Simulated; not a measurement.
**Rb: energies, forces and stress near the listed structure**

Aim: see how energy, forces, stress and gap of Rb answer to random distortions, further strains and shifts, swapped elements, distortions that keep the symmetry, other functionals. Nothing is relaxed unless a step says so.

Program: an electronic-structure code. Level of theory: DFT PBEsol, scalar-relativistic, plane waves, PAW. These are calculated values, not measurements.

## Step 1: Starting point

Symmetry: Cmcm, No. 63, orthorhombic system. Conventional cell: a = 5.076 Å, b = 8.889 Å, c = 8.448 Å, α = 90.00°, β = 90.00°, γ = 90.00°.

Coordinates:

```xyz
2
Lattice="2.5382 -4.4447 0.0000 2.5382 4.4447 0.0000 0.0000 0.0000 8.4480" Properties=species:S:1:pos:R:3 pbc="T T T"
Rb    2.5382   -3.0198    6.3360
Rb    2.5382    3.0198    2.1120
```

The structure comes from the Materials Project (structure only).

## Step 2: A distortion of lower symmetry

The change: strain xx, yy, zz, yz, xz, xy = +6.0, -1.0, -5.0, +0.0, +3.5, +0.0 %; atoms moved by 0.03 Å root mean square, at most 0.03 Å.

Input file input.yaml:

```yaml
crystal:
  lattice:
    - [2.6902637815, -4.4016496531, 0.0887600238]
    - [2.6902637815, 4.4016496531, 0.0887600238]
    - [0.2954266579, 0.0, 8.0216320987]
  atoms:
    - { symbol: Rb, position: [0.8430860515, 0.1569139485, 0.75] }
    - { symbol: Rb, position: [0.1569139485, 0.8430860515, 0.25] }
basis:
  ecutwfc: 420
kpoints:
  mp_grid: { grid: [8, 8, 6] }
hamiltonian:
  xc: pbesol
scf:
  occupations: { method: gaussian, width: 0.1 }
output:
  forces: true
  stress: true
  eigenvalues: true
```

The run is started by

```bash
> dft run input.yaml --threads 1 --pin off --max-ram 1331MiB --backend cpu --events-out ev --progress --plain --runs-dir out
```

Output, shortened:

```text
Warning: RAYON_NUM_THREADS=1 ignored (pool sized by the plan → 1); use --threads N
[...]
Pseudopotentials: kind: paw
Pseudopotential: Rb, paw, valence charge 9, recommended cutoff 420 eV (normal), Rb.paw
Functional definition: PBEsol
[...]
Crystal: 2 atoms, lattice volume = 189.747 Å³
Basis set: ecut = 420 eV, 3729 PW (Γ), exchange–correlation on 72×72×108 points (8 copies of the dense FFT grid, shifted against one another)
Bands: 13, of which v1, the nominal top of the filled ones, is band 9 counted from 1 (8 counted from 0)
Symmetry: 4 space group operations
Space group: C2/c (ITA 15), of the structure as read, at distance tolerance 5.7e-5 Å
k-points: 114 of 384
[...]
SCF iter   1: F=—  HF=-6433.966978 eV  |F-HF|=—  |Δ(HF+E_count)|=         —  Δρ=6.39e-4  dr2=4.26e-4  ethr=1.77e-3  ⟨swp⟩=7.3  Hψ=9891  notcnv=0
[...]
SCF iter   6: F=-6433.968129 eV  HF=-6433.968129 eV  |F-HF|=6.44e-9  |Δ(HF+E_count)|=   1.50e-7  Δρ=2.81e-6  dr2=3.39e-8  ethr=5.56e-10  ⟨swp⟩=7.0  Hψ=8766  notcnv=0
[...]
SCF converged after 6 iterations
Free energy (F): -6433.968129 eV
[...]
E sigma→0 (E₀):  -6433.963731 eV
Entropy (-TS):   -0.008795 eV (-4.398 meV/atom)
Fermi energy:    1.694495 eV
[...]
--- Forces (eV/Å), atoms counted from 1 ---
  atom   1  Rb    -0.00000000     0.02130086     0.00000000
  atom   2  Rb     0.00000000    -0.02130086    -0.00000000
[...]
--- Stress (GPa, compression-positive) ---
       -0.350297      -0.000000      -0.072111
       -0.000000      -0.162535      -0.000000
       -0.072111      -0.000000      -0.114982
  P = ⅓ Tr σ = -0.2093 GPa (-2.093 kbar)
--- Band table (eV; the first three rows and the last of 114) ---
  k-point 0: bands = ["-27.1709", "-27.1664", "-11.3153", "-11.2384", "-11.2344", "-11.2233", "-11.2187", "-11.2141", "-0.2106", "2.0129", "2.5326", "4.8770", "5.2138"]
[...]
```

Wall time 24 s (1 thread of an x86-64 CPU, shared host); peak memory 0.55 GiB.

## Step 3: Substitution of an element, cell strained: Rb → Na, first probe

The change: Na takes all sites of Rb, and lengths are scaled by 0.853 as a first guess of the size; strain xx, yy, zz, yz, xz, xy = +1.2, +0.4, +2.3, +0.0, +0.0, +0.0 %; atoms moved by 0.25 Å root mean square, at most 0.25 Å.

Input file input.yaml:

```yaml
crystal:
  lattice:
    - [2.1901281481, -3.8054073302, 0.0]
    - [2.1901281481, 3.8054073302, 0.0]
    - [0.0, 0.0, 7.3692426089]
  atoms:
    - { symbol: Na, position: [0.8115879972, 0.1884120028, 0.75] }
    - { symbol: Na, position: [0.1884120028, 0.8115879972, 0.25] }
basis:
  ecutwfc: 420
kpoints:
  mp_grid: { grid: [6, 6, 4] }
hamiltonian:
  xc: pbesol
scf:
  occupations: { method: gaussian, width: 0.1 }
output:
  forces: true
  stress: true
  eigenvalues: true
```

The run is started by

```bash
> dft run input.yaml --threads 1 --pin off --max-ram 1331MiB --backend cpu --events-out ev --progress --plain --runs-dir out
```

Output, shortened:

```text
[...]
SCF converged after 6 iterations
Free energy (F): -2951.368021 eV
[...]
E sigma→0 (E₀):  -2951.365964 eV
Entropy (-TS):   -0.004113 eV (-2.057 meV/atom)
Fermi energy:    0.025727 eV
[...]
--- Forces (eV/Å), atoms counted from 1 ---
  atom   1  Na     0.00000000    -0.01095053     0.00000000
  atom   2  Na     0.00000000     0.01095053     0.00000000
[...]
--- Stress (GPa, compression-positive) ---
       -1.348123       0.000000       0.000000
        0.000000      -1.446206       0.000000
        0.000000       0.000000      -1.923695
  P = ⅓ Tr σ = -1.5727 GPa (-15.727 kbar)
--- Band table (eV; the first three rows and the last of 39) ---
  k-point 0: bands = ["-53.1702", "-53.1701", "-25.2475", "-25.2438", "-25.2432", "-25.2430", "-25.2430", "-25.2428", "-2.2954", "0.4514", "0.5198", "7.5796", "7.5910"]
[...]
```

Run time: 5.2 s. Hardware: 1 thread of an x86-64 CPU, shared host; peak memory 0.37 GiB.

## Step 4: Substitution of an element, cell strained: Rb → Na

input.yaml: that of step 3 with these lines changed.

```diff
@@ -11,3 +11,3 @@
 kpoints:
-  mp_grid: { grid: [6, 6, 4] }
+  mp_grid: { grid: [12, 12, 6] }
 hamiltonian:
```

The run is started by

```bash
> dft run input.yaml --threads 1 --pin off --max-ram 1331MiB --backend cpu --events-out ev --progress --plain --runs-dir out
```

Output, shortened:

```text
Warning: RAYON_NUM_THREADS=1 ignored (pool sized by the plan → 1); use --threads N
[...]
[... 1 set-up line as earlier in the session ...]
Pseudopotential: Na, paw, valence charge 9, recommended cutoff 420 eV (normal), Na.paw
[... 1 set-up line as earlier in the session ...]
[...]
Crystal: 2 atoms, lattice volume = 122.835 Å³
Basis set: ecut = 420 eV, 2411 PW (Γ), exchange–correlation on 60×60×100 points (8 copies of the dense FFT grid, shifted against one another)
Bands: 13, of which v1, the nominal top of the filled ones, is band 9 counted from 1 (8 counted from 0)
Symmetry: 8 space group operations
Space group: Cmcm (ITA 63), of the structure as read, at distance tolerance 5.0e-5 Å
k-points: 172 of 864
[...]
SCF iter   1: F=—  HF=-2951.373120 eV  |F-HF|=—  |Δ(HF+E_count)|=         —  Δρ=9.33e-4  dr2=3.69e-4  ethr=1.77e-3  ⟨swp⟩=4.2  Hψ=10792  notcnv=0
[...]
SCF iter   6: F=-2951.372171 eV  HF=-2951.372171 eV  |F-HF|=2.90e-8  |Δ(HF+E_count)|=   3.25e-8  Δρ=5.66e-6  dr2=4.01e-8  ethr=5.56e-10  ⟨swp⟩=3.1  Hψ=8830  notcnv=0
[...]
SCF converged after 6 iterations
Free energy (F): -2951.372171 eV
[...]
E sigma→0 (E₀):  -2951.369048 eV
Entropy (-TS):   -0.006246 eV (-3.123 meV/atom)
Fermi energy:    0.027750 eV
[...]
--- Forces (eV/Å), atoms counted from 1 ---
  atom   1  Na     0.00000000    -0.01097282     0.00000000
  atom   2  Na     0.00000000     0.01097282     0.00000000
[...]
--- Stress (GPa, compression-positive) ---
       -1.499726       0.000000       0.000000
        0.000000      -1.590416       0.000000
        0.000000       0.000000      -1.631987
  P = ⅓ Tr σ = -1.5740 GPa (-15.740 kbar)
--- Band table (eV; the first three rows and the last of 172) ---
  k-point 0: bands = ["-53.1699", "-53.1698", "-25.2470", "-25.2437", "-25.2430", "-25.2428", "-25.2427", "-25.2424", "-2.2953", "0.4514", "0.5199", "7.5797", "7.5912"]
[...]
```

It took 21 s on 1 thread of an x86-64 CPU, shared host; peak memory 0.52 GiB.

## Step 5: A random distortion, cell strained

Against the listed cell: strain xx, yy, zz, yz, xz, xy = +4.5, +4.3, +4.3, +0.5, -0.3, -0.3 %; atoms moved by 0.03 Å root mean square, at most 0.03 Å.

Input file input.yaml:

```yaml
crystal:
  lattice:
    - [2.6654868144, -4.6446567319, -0.028949762]
    - [2.6400630219, 4.6301383637, 0.0154974278]
    - [-0.0223872074, 0.042240014, 8.8103376401]
  atoms:
    - { symbol: Rb, position: [0.8397416202, 0.1619367503, 0.7534102735] }
    - { symbol: Rb, position: [0.1602583798, 0.8380632497, 0.2465897265] }
basis:
  ecutwfc: 420
kpoints:
  mp_grid: { grid: [8, 8, 4] }
hamiltonian:
  xc: pbesol
scf:
  occupations: { method: gaussian, width: 0.1 }
output:
  forces: true
  stress: true
  eigenvalues: true
```

The run is started by

```bash
> dft run input.yaml --threads 1 --pin off --max-ram 1331MiB --backend cpu --events-out ev --progress --plain --runs-dir out
```

Output, shortened:

```text
Warning: RAYON_NUM_THREADS=1 ignored (pool sized by the plan → 1); use --threads N
[...]
[... 3 set-up lines as earlier in the session ...]
[...]
Crystal: 2 atoms, lattice volume = 216.761 Å³
Basis set: ecut = 420 eV, 4233 PW (Γ), exchange–correlation on 72×72×120 points (8 copies of the dense FFT grid, shifted against one another)
Bands: 13, of which v1, the nominal top of the filled ones, is band 9 counted from 1 (8 counted from 0)
Symmetry: 2 space group operations
Space group: P-1 (ITA 2), of the structure as read, at distance tolerance 6.0e-5 Å
k-points: 132 of 256
[...]
SCF iter   1: F=—  HF=-6433.920189 eV  |F-HF|=—  |Δ(HF+E_count)|=         —  Δρ=6.42e-4  dr2=8.80e-4  ethr=1.77e-3  ⟨swp⟩=7.2  Hψ=11192  notcnv=0
[...]
SCF iter   6: F=-6433.921233 eV  HF=-6433.921233 eV  |F-HF|=6.82e-9  |Δ(HF+E_count)|=   2.14e-7  Δρ=2.21e-6  dr2=1.95e-8  ethr=5.56e-10  ⟨swp⟩=7.0  Hψ=9376  notcnv=0
[...]
SCF converged after 6 iterations
Free energy (F): -6433.921233 eV
[...]
E sigma→0 (E₀):  -6433.915281 eV
Entropy (-TS):   -0.011904 eV (-5.952 meV/atom)
Fermi energy:    1.177288 eV
[...]
--- Forces (eV/Å), atoms counted from 1 ---
  atom   1  Rb    -0.00099765     0.00341290    -0.01012074
  atom   2  Rb     0.00099765    -0.00341290     0.01012074
[...]
--- Stress (GPa, compression-positive) ---
       -0.416402       0.004191       0.002694
        0.004191      -0.409334      -0.007193
        0.002694      -0.007193      -0.459213
  P = ⅓ Tr σ = -0.4283 GPa (-4.283 kbar)
--- Band table (eV; the first three rows and the last of 132) ---
  k-point 0: bands = ["-27.7434", "-27.7419", "-11.8481", "-11.8071", "-11.8054", "-11.7998", "-11.7995", "-11.7994", "-0.5273", "1.3386", "1.7688", "4.5193", "4.5689"]
[...]
```

It took 29 s on 1 thread of an x86-64 CPU, shared host; peak memory 0.62 GiB.

## Step 6: A run with other settings

input.yaml: that of step 5 with these lines changed.

```diff
@@ -15,6 +15,7 @@
 scf:
-  occupations: { method: gaussian, width: 0.1 }
+  occupations: { method: gaussian, width: 2.0 }
+  max_iter: 50
 output:
   forces: true
+  eigenvalues: true
   stress: true
-  eigenvalues: true
```

The run is started by

```bash
> dft run input.yaml --threads 1 --pin off --max-ram 1331MiB --backend cpu --events-out ev --progress --plain --runs-dir out
```

Output, shortened:

```text
Warning: RAYON_NUM_THREADS=1 ignored (pool sized by the plan → 1); use --threads N
band count auto-derived: 24 (N_el = 18.0; filled up to band 9; 13 by the electrons, moments and atoms)
[...]
[... 3 set-up lines as earlier in the session ...]
[...]
Crystal: 2 atoms, lattice volume = 216.761 Å³
Basis set: ecut = 420 eV, 4233 PW (Γ), exchange–correlation on 72×72×120 points (8 copies of the dense FFT grid, shifted against one another)
Bands: 24, of which v1, the nominal top of the filled ones, is band 9 counted from 1 (8 counted from 0)
[... 2 set-up lines as earlier in the session ...]
k-points: 132 of 256
[...]
SCF iter   1: F=—  HF=-6435.665742 eV  |F-HF|=—  |Δ(HF+E_count)|=         —  Δρ=4.97e-4  dr2=1.00e-3  ethr=1.77e-3  ⟨swp⟩=8.5  Hψ=17746  notcnv=0
[...]
SCF iter   6: F=-6435.666518 eV  HF=-6435.666518 eV  |F-HF|=5.60e-8  |Δ(HF+E_count)|=   1.92e-7  Δρ=3.76e-6  dr2=5.69e-8  ethr=5.56e-10  ⟨swp⟩=5.1  Hψ=15686  notcnv=0
[...]
SCF converged after 6 iterations
Free energy (F): -6435.666518 eV
[...]
E sigma→0 (E₀):  -6434.095863 eV
Entropy (-TS):   -3.141310 eV (-1570.655 meV/atom)
Fermi energy:    0.704361 eV
[...]
--- Forces (eV/Å), atoms counted from 1 ---
  atom   1  Rb    -0.00109299     0.00346784    -0.01045061
  atom   2  Rb     0.00109299    -0.00346784     0.01045061
[...]
--- Stress (GPa, compression-positive) ---
        0.016418       0.006014       0.002737
        0.006014       0.019524      -0.006907
        0.002737      -0.006907      -0.015122
  P = ⅓ Tr σ = 0.0069 GPa (0.069 kbar)
--- Band table (eV; the first three rows and the last of 132) ---
  k-point 0: bands = ["-27.7101", "-27.7086", "-11.8184", "-11.7765", "-11.7749", "-11.7695", "-11.7691", "-11.7688", "-0.5195", "1.3482", "1.7747", "4.5329", "4.5833", "4.6330", "4.9049", "4.9443", "5.3365", "5.4500", "5.9598", "6.1777", "6.2944", "6.6790", "7.2088", "7.8571"]
[...]
```

Run time: 45 s. Hardware: 1 thread of an x86-64 CPU, shared host; peak memory 0.77 GiB.

(Continued in part 2 of 2.)
